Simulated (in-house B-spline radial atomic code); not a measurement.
# Pu⁵⁺: binding energies from hole states

How tightly is each shell of Pu⁵⁺ bound, and how much do the other electrons relax when one leaves?

Method: Dirac-Hartree-Fock, average of configuration, Fermi nucleus, basis-set limit. Code: in-house B-spline radial atomic code version 1.

## 1. What is computed

```
element       : plutonium (Z = 94)
charge        : +5
electrons     : 89
configuration : [Rn] 5f3
Hamiltonian   : Dirac-Coulomb
nucleus       : Fermi, rms radius 5.895 fm
```

Outer shells as boxes (Hund's rule):

[Rn] 5f3
```
[Rn] core
5f [↑ ][↑ ][↑ ][  ][  ][  ][  ]
```

The boxes draw the filling by Hund's rule, which heavy ions in jj coupling don't follow; these runs average over all states of the configuration.

Settings, as recorded:

```ini
Z = 94
electrons = 89.0
configuration = [Rn] 5f3
hamiltonian = dirac
method = hf
spin_polarised = False
nucleus = fermi
rms_radius = 5.8948
mass_number = 244
atomic_mass = 244.064204401
speed_of_light = 137.035999084
```

This reference run was done before. Its total energy is -29651.665783 hartree, and its levels are (the highest eight at most):

```tsv
orbital	occupation	energy (eV)	<r> (bohr)
5p3/2	4	-297.47	0.7407
5d3/2	4	-188.52	0.8220
5d5/2	6	-178.54	0.8483
6s1/2	2	-115.68	1.378
6p1/2	2	-90.882	1.493
6p3/2	4	-77.685	1.669
5f5/2	1.28571	-67.181	1.155
5f7/2	1.71429	-65.974	1.175
```

## 2. The 4f5/2 hole

In configurations, a minus sign after the shell means j = l − 1/2 and a plus sign j = l + 1/2; the count of electrons follows.

Changes to the settings of step 1:

```diff
@@ -1,4 +1,4 @@
 Z = 94
-electrons = 89.0
-configuration = [Rn] 5f3
+electrons = 88.0
+configuration = 1s2 2s2 2p6 3s2 3p6 3d10 4s2 4p6 4d10 4f-5 4f+8 5s2 5p6 5d10 5f3 6s2 6p6
 hamiltonian = dirac
```

From the run's result record (rounded, not every field):

```text
{
  "status": "converged",
  "scf [iteration, energy, orbital gradient]": [
    [1, -29615.2132093, 1.92],
    [2, -29629.4896854, 0.414],
    [3, -29632.688938, 0.116],
    [4, -29632.9408657, 0.0412],
    [5, -29632.967478, 0.014],
    [6, -29632.9707871, 0.00367],
    [7, -29632.9710873, 0.000335],
    [8, -29632.9710895, 6.26e-05],
    [9, -29632.9710896, 1.55e-06],
    [10, -29632.9710896, 1.79e-07]
  ],
  "energy [hartree]": {"total": -29632.9710896, "kinetic": 36648.2209336, "nuclear": -76506.0865407, "coulomb": 10702.4569572, "exact_exchange": -477.562439788},
  "breit [hartree]": {"gaunt": 45.4836, "retardation": -4.787835, "frequency_dependence": -1.117799},
  "qed [hartree]": {"self_energy": 37.22772, "uehling": -9.587153, "wichmann_kroll": 0.5232384},
  "total_with_corrections [hartree]": -29565.191773,
  "orbitals [hartree, bohr; first row names the columns]": [
    ["name", "occ", "eps", "<r>"],
    ["1s1/2", 2.0, -4512.6789, 0.013227],
    ["2s1/2", 2.0, -860.1608, 0.05468],
    ["2p1/2", 2.0, -829.24111, 0.044198],
    ["2p3/2", 4.0, -672.50458, 0.054666],
    ["3s1/2", 2.0, -224.97063, 0.14234],
    ["3p1/2", 2.0, -210.89104, 0.13367],
    ["3p3/2", 4.0, -174.23963, 0.15239],
    ["3d3/2", 4.0, -152.13327, 0.1314],
    ["3d5/2", 6.0, -144.91562, 0.13696],
    ["4s1/2", 2.0, -62.591943, 0.30806],
    ["4p1/2", 2.0, -56.121542, 0.3061],
    ["4p3/2", 4.0, -46.316174, 0.34126],
    ["4d3/2", 4.0, -35.972844, 0.33708],
    ["4d5/2", 6.0, -34.279415, 0.34746],
    ["4f5/2", 5.0, -20.806047, 0.33375],
    ["4f7/2", 8.0, -20.371336, 0.33884],
    ["5s1/2", 2.0, -17.037893, 0.63619],
    ["5p1/2", 2.0, -14.372817, 0.65891],
    ["5p3/2", 4.0, -11.926791, 0.73063],
    ["5d3/2", 4.0, -7.8506511, 0.80557],
    ["5d5/2", 6.0, -7.4745419, 0.83007],
    ["5f5/2", 1.2857, -3.2332195, 1.0834],
    ["5f7/2", 1.7143, -3.1931946, 1.0969],
    ["6s1/2", 2.0, -4.9186403, 1.3405],
    ["6p1/2", 2.0, -3.9661929, 1.4426],
    ["6p3/2", 4.0, -3.437107, 1.604]
  ],
  "sum_r [bohr^k]": {"-1": 814.0723, "1": 42.32848, "2": 40.56907},
  "energy_minus_base [hartree]": 18.6946937,
  "energy_minus_base_with_corrections [hartree]": 18.7032376
}
```

Wall time 2.9 s (1 thread, shared host).

energy_minus_base is the energy less that of the reference run.

Radial density 4πr²n(r) and radial functions P(r) = rR(r):

```tsv
r (bohr)	4πr²n	4f7/2	5f7/2
0.00149	42.09	0.0000	0.0000
0.00231	68.49	0.0000	0.0000
0.00355	101.6	0.0000	0.0000
0.00548	133.6	0.0000	0.0000
0.00846	147.6	0.0002	0.0001
0.0130	136.5	0.0010	0.0004
0.0201	131.4	0.0047	0.0018
0.0310	167.5	0.0204	0.0078
0.0478	177.4	0.0798	0.0306
0.0738	148.3	0.2666	0.1014
0.114	178.7	0.7102	0.2645
0.175	119.3	1.3794	0.4818
0.271	128.1	1.8052	0.4946
0.417	70.91	1.4007	-0.0117
0.643	42.03	0.5548	-0.7810
0.992	21.50	0.0907	-1.0383
1.53	9.457	0.0048	-0.6462
2.36	1.375	0.0001	-0.1933
3.64	0.01762	0.0000	-0.0203
5.61	5.978e-06	0.0000	-0.0004
```

Clear maxima of the radial density (full grid of the record): 0.0085, 0.038, 0.11, 0.27 bohr.

## 3. The 4f7/2 hole

Settings, as recorded:

```ini
Z = 94
electrons = 88.0
configuration = 1s2 2s2 2p6 3s2 3p6 3d10 4s2 4p6 4d10 4f-6 4f+7 5s2 5p6 5d10 5f3 6s2 6p6
hamiltonian = dirac
method = hf
spin_polarised = False
nucleus = fermi
rms_radius = 5.8948
mass_number = 244
atomic_mass = 244.064204401
speed_of_light = 137.035999084
```

Main fields:

```text
{
  "status": "converged",
  "scf [iteration, energy, orbital gradient]": [
    [1, -29615.6880603, 1.92],
    [2, -29629.9667967, 0.413],
    [3, -29633.1502976, 0.116],
    [4, -29633.4017375, 0.0412],
    [5, -29633.4283901, 0.014],
    [6, -29633.431693, 0.00366],
    [7, -29633.4319907, 0.000332],
    [8, -29633.431993, 6.26e-05],
    [9, -29633.431993, 1.55e-06],
    [10, -29633.431993, 1.81e-07]
  ],
  "energy [hartree]": {"total": -29633.431993, "kinetic": 36649.533768, "nuclear": -76508.9985322, "coulomb": 10703.6385716, "exact_exchange": -477.605800524},
  "breit [hartree]": {"gaunt": 45.49612, "retardation": -4.787809, "frequency_dependence": -1.117563},
  "qed [hartree]": {"self_energy": 37.22594, "uehling": -9.587113, "wichmann_kroll": 0.5232362},
  "total_with_corrections [hartree]": -29565.6416444,
  "orbitals [hartree, bohr; first row names the columns]": [
    ["name", "occ", "eps", "<r>"],
    ["1s1/2", 2.0, -4512.647, 0.013227],
    ["2s1/2", 2.0, -860.12716, 0.05468],
    ["2p1/2", 2.0, -829.20922, 0.044198],
    ["2p3/2", 4.0, -672.46957, 0.054666],
    ["3s1/2", 2.0, -224.94232, 0.14235],
    ["3p1/2", 2.0, -210.90428, 0.13369],
    ["3p3/2", 4.0, -174.18585, 0.15238],
    ["3d3/2", 4.0, -152.18496, 0.13147],
    ["3d5/2", 6.0, -144.82955, 0.13692],
    ["4s1/2", 2.0, -62.581044, 0.30808],
    ["4p1/2", 2.0, -56.185502, 0.3061],
    ["4p3/2", 4.0, -46.274705, 0.34132],
    ["4d3/2", 4.0, -36.098969, 0.33695],
    ["4d5/2", 6.0, -34.183812, 0.34764],
    ["4f5/2", 6.0, -20.842217, 0.33384],
    ["4f7/2", 7.0, -20.328284, 0.33893],
    ["5s1/2", 2.0, -17.036394, 0.63624],
    ["5p1/2", 2.0, -14.38142, 0.65876],
    ["5p3/2", 4.0, -11.922303, 0.73079],
    ["5d3/2", 4.0, -7.8598807, 0.80512],
    ["5d5/2", 6.0, -7.467659, 0.83051],
    ["5f5/2", 1.2857, -3.2454931, 1.08],
    ["5f7/2", 1.7143, -3.1835561, 1.0998],
    ["6s1/2", 2.0, -4.9185397, 1.3405],
    ["6p1/2", 2.0, -3.967249, 1.4424],
    ["6p3/2", 4.0, -3.4365596, 1.6042]
  ],
  "sum_r [bohr^k]": {"-1": 814.1033, "1": 42.32784, "2": 40.57285},
  "energy_minus_base [hartree]": 18.2337903,
  "energy_minus_base_with_corrections [hartree]": 18.2533662
}
```

It took 2.8 s on 1 thread, shared host.

## 4. The 5s hole

Settings, as recorded:

```ini
Z = 94
electrons = 88.0
configuration = 1s2 2s2 2p6 3s2 3p6 3d10 4s2 4p6 4d10 4f14 5s1 5p6 5d10 5f3 6s2 6p6
hamiltonian = dirac
method = hf
spin_polarised = False
nucleus = fermi
rms_radius = 5.8948
mass_number = 244
atomic_mass = 244.064204401
speed_of_light = 137.035999084
```

Main fields:

```text
{
  "status": "converged",
  "scf [iteration, energy, orbital gradient]": [
    [1, -29619.1776028, 1.92],
    [2, -29633.0315067, 0.508],
    [3, -29635.664874, 0.144],
    [4, -29635.893315, 0.0433],
    [5, -29635.9198259, 0.014],
    [6, -29635.9228523, 0.00354],
    [7, -29635.9230601, 0.00027],
    [8, -29635.9230619, 7.49e-05],
    [9, -29635.9230619, 1.63e-06],
    [10, -29635.9230619, 2.27e-07]
  ],
  "energy [hartree]": {"total": -29635.9230619, "kinetic": 36640.0106733, "nuclear": -76537.9750292, "coulomb": 10740.623133, "exact_exchange": -478.581839026},
  "breit [hartree]": {"gaunt": 45.45452, "retardation": -4.782463, "frequency_dependence": -1.117634},
  "qed [hartree]": {"self_energy": 37.18292, "uehling": -9.576156, "wichmann_kroll": 0.5226713},
  "total_with_corrections [hartree]": -29568.201698,
  "orbitals [hartree, bohr; first row names the columns]": [
    ["name", "occ", "eps", "<r>"],
    ["1s1/2", 2.0, -4512.1755, 0.013227],
    ["2s1/2", 2.0, -859.49875, 0.054677],
    ["2p1/2", 2.0, -828.62387, 0.044194],
    ["2p3/2", 4.0, -671.85362, 0.054661],
    ["3s1/2", 2.0, -224.18709, 0.14237],
    ["3p1/2", 2.0, -210.15737, 0.13369],
    ["3p3/2", 4.0, -173.46779, 0.15241],
    ["3d3/2", 4.0, -151.43758, 0.13146],
    ["3d5/2", 6.0, -144.13797, 0.13696],
    ["4s1/2", 2.0, -62.01102, 0.30909],
    ["4p1/2", 2.0, -55.621735, 0.30687],
    ["4p3/2", 4.0, -45.820048, 0.34224],
    ["4d3/2", 4.0, -35.596144, 0.33835],
    ["4d5/2", 6.0, -33.792169, 0.34901],
    ["4f5/2", 6.0, -20.305834, 0.33659],
    ["4f7/2", 8.0, -19.832975, 0.34179],
    ["5s1/2", 1.0, -16.944023, 0.64278],
    ["5p1/2", 2.0, -14.140161, 0.66331],
    ["5p3/2", 4.0, -11.736321, 0.73653],
    ["5d3/2", 4.0, -7.769127, 0.81193],
    ["5d5/2", 6.0, -7.3920181, 0.8371],
    ["5f5/2", 1.2857, -3.2178191, 1.092],
    ["5f7/2", 1.7143, -3.1665891, 1.1092],
    ["6s1/2", 2.0, -4.8920066, 1.3439],
    ["6p1/2", 2.0, -3.9541692, 1.4472],
    ["6p3/2", 4.0, -3.4236212, 1.6097]
  ],
  "sum_r [bohr^k]": {"-1": 814.4113, "1": 42.26704, "2": 40.71172},
  "energy_minus_base [hartree]": 15.7427214,
  "energy_minus_base_with_corrections [hartree]": 15.6933126
}
```

Wall time 2.8 s (1 thread, shared host).

(Part 1 of 2 ends here.)
